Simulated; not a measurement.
## Molecular dynamics of Cs11Si4O14, charge -1

Input:

```yaml
accuracy: low
crystal:
  lattice:
    - [7.185039, 0.0, 0.0]
    - [0.0, 9.61621, 0.0]
    - [-7.117988, 0.0, 9.718378]
  atoms:
    - { symbol: Cs, position: [0.2938, 0.47523, 0.04462] }
    - { symbol: Cs, position: [0.7062, 0.97523, 0.45538] }
    - { symbol: Cs, position: [0.2938, 0.02477, 0.54462] }
    - { symbol: Cs, position: [0.1198, 0.77152, 0.22838] }
    - { symbol: Cs, position: [0.8802, 0.27152, 0.27162] }
    - { symbol: Cs, position: [0.8802, 0.22848, 0.77162] }
    - { symbol: Cs, position: [0.1198, 0.72848, 0.72838] }
    - { symbol: Cs, position: [0.5069, 0.35458, 0.40054] }
    - { symbol: Cs, position: [0.4931, 0.85458, 0.09946] }
    - { symbol: Cs, position: [0.4931, 0.64542, 0.59946] }
    - { symbol: Cs, position: [0.5069, 0.14542, 0.90054] }
    - { symbol: Si, position: [0.1571, 0.1273, 0.1188] }
    - { symbol: Si, position: [0.8429, 0.6273, 0.3812] }
    - { symbol: Si, position: [0.8429, 0.8727, 0.8812] }
    - { symbol: Si, position: [0.1571, 0.3727, 0.6188] }
    - { symbol: O, position: [0.0, 0.0, 0.0] }
    - { symbol: O, position: [0.0, 0.5, 0.5] }
    - { symbol: O, position: [0.222, 0.0735, 0.2647] }
    - { symbol: O, position: [0.778, 0.5735, 0.2353] }
    - { symbol: O, position: [0.778, 0.9265, 0.7353] }
    - { symbol: O, position: [0.222, 0.4265, 0.7647] }
    - { symbol: O, position: [0.391, 0.152, 0.1252] }
    - { symbol: O, position: [0.609, 0.652, 0.3748] }
    - { symbol: O, position: [0.609, 0.848, 0.8748] }
    - { symbol: O, position: [0.391, 0.348, 0.6252] }
    - { symbol: O, position: [0.005, 0.7675, 0.4371] }
    - { symbol: O, position: [0.995, 0.2675, 0.0629] }
    - { symbol: O, position: [0.995, 0.2325, 0.5629] }
    - { symbol: O, position: [0.005, 0.7325, 0.9371] }
total_charge: -1
basis:
  ecutwfc: 420.0
kpoints:
  mp_grid: { grid: [2, 1, 1] }
hamiltonian:
  xc: pbe
scf:
  occupations: { method: fermi_dirac, width: 0.05 }
  lower_state_search: "off"
md:
  timestep: 1
  n_steps: 240
  ensemble: nvt_langevin
  temperature: 500.0
  initial_velocities: maxwell_boltzmann
  seed: 450919
  friction: 0.05
```

Run as:

```bash
$ dft run input.yaml --threads 2 --pin off --max-ram 5120MiB --backend cpu --events-out ev --progress --plain --runs-dir out
```

It starts from an unrelaxed structure (largest force component 1.19 eV/Å).

Output, in part (step lines):

```
md step     0: t =     0.00 fs  T =   482.8 K  F+E_penalty+E_count = -72884.87546252 eV  E_kin = 1.809640 eV  (11 SCF iters)
md step     1: t =     1.00 fs  T =   538.1 K  F+E_penalty+E_count = -72884.87931109 eV  E_kin = 2.017096 eV  (8 SCF iters)
md step     2: t =     2.00 fs  T =   514.9 K  F+E_penalty+E_count = -72884.85903712 eV  E_kin = 1.930233 eV  (8 SCF iters)
md step     3: t =     3.00 fs  T =   557.2 K  F+E_penalty+E_count = -72884.82066886 eV  E_kin = 2.088650 eV  (8 SCF iters)
md step     4: t =     4.00 fs  T =   516.1 K  F+E_penalty+E_count = -72884.76319609 eV  E_kin = 1.934635 eV  (8 SCF iters)
md step     5: t =     5.00 fs  T =   476.4 K  F+E_penalty+E_count = -72884.69832130 eV  E_kin = 1.785890 eV  (6 SCF iters)
md step     6: t =     6.00 fs  T =   454.1 K  F+E_penalty+E_count = -72884.63727058 eV  E_kin = 1.702168 eV  (6 SCF iters)
md step     7: t =     7.00 fs  T =   475.0 K  F+E_penalty+E_count = -72884.58382533 eV  E_kin = 1.780483 eV  (6 SCF iters)
[... lines left out ...]
md step   240: t =   240.00 fs  T =   447.7 K  F+E_penalty+E_count = -72883.57554022 eV  E_kin = 1.678272 eV  (8 SCF iters)
```

The steps, from the saved trajectory:

```tsv
time (fs)	T (K)	potential energy less start (eV)
0.0	483	0.000
8.0	498	0.342
16.0	491	0.494
24.0	501	0.740
32.0	447	0.827
40.0	520	0.717
48.0	430	0.774
56.0	474	0.743
64.0	403	1.116
72.0	404	0.895
80.0	472	0.824
88.0	515	0.741
96.0	346	0.819
104.0	454	0.903
112.0	452	0.929
120.0	393	1.096
128.0	467	1.215
136.0	412	1.378
144.0	527	1.318
152.0	545	1.317
160.0	466	1.350
168.0	417	1.489
176.0	535	1.423
184.0	677	1.083
192.0	625	1.057
200.0	637	1.154
208.0	535	1.367
216.0	527	1.548
224.0	449	1.432
232.0	420	1.386
240.0	448	1.300
```

The run went to its last step. A run of 0.24 ps of so small a system gives no equilibrium averages. Limits of this set-up: coarse k mesh, low accuracy level, charged cell in a uniform background, uncorrected.

Mean squared displacements from the first frame to the last, about the centre of mass: Cs 0.06 Å², Si 0.03 Å², O 0.09 Å².

Last frame:

```xyz
29
Lattice="7.1850 0.0000 0.0000 0.0000 9.6162 0.0000 -7.1180 0.0000 9.7184" Properties=species:S:1:pos:R:3
Cs 1.641 4.665 0.867
Cs 2.002 9.452 4.307
Cs -1.736 0.069 5.279
Cs -0.759 7.327 2.256
Cs 4.222 2.610 2.691
Cs 0.941 2.217 7.572
Cs -4.093 7.011 6.898
Cs 0.957 3.301 3.989
Cs 2.891 8.197 0.881
Cs -0.529 6.190 6.143
Cs -2.599 1.575 8.848
Si 0.131 1.115 1.365
Si 3.361 5.990 3.712
Si -0.126 8.283 8.656
Si -3.193 3.524 5.975
O -0.125 -0.028 0.076
O -3.092 4.868 4.844
O -0.637 0.643 2.684
O 4.031 5.581 2.308
O 0.522 8.872 7.183
O -3.754 4.188 7.345
O 1.819 1.026 1.547
O 1.742 5.901 3.914
O -1.644 7.787 8.388
O -1.598 3.171 6.077
O -3.215 7.556 4.092
O 6.587 2.406 0.770
O 3.140 2.236 5.479
O -6.391 7.009 9.287
```

Time of the run: 24 min on 2 threads of Arm Neoverse V1 (shared host), peak memory 1.3 GiB.
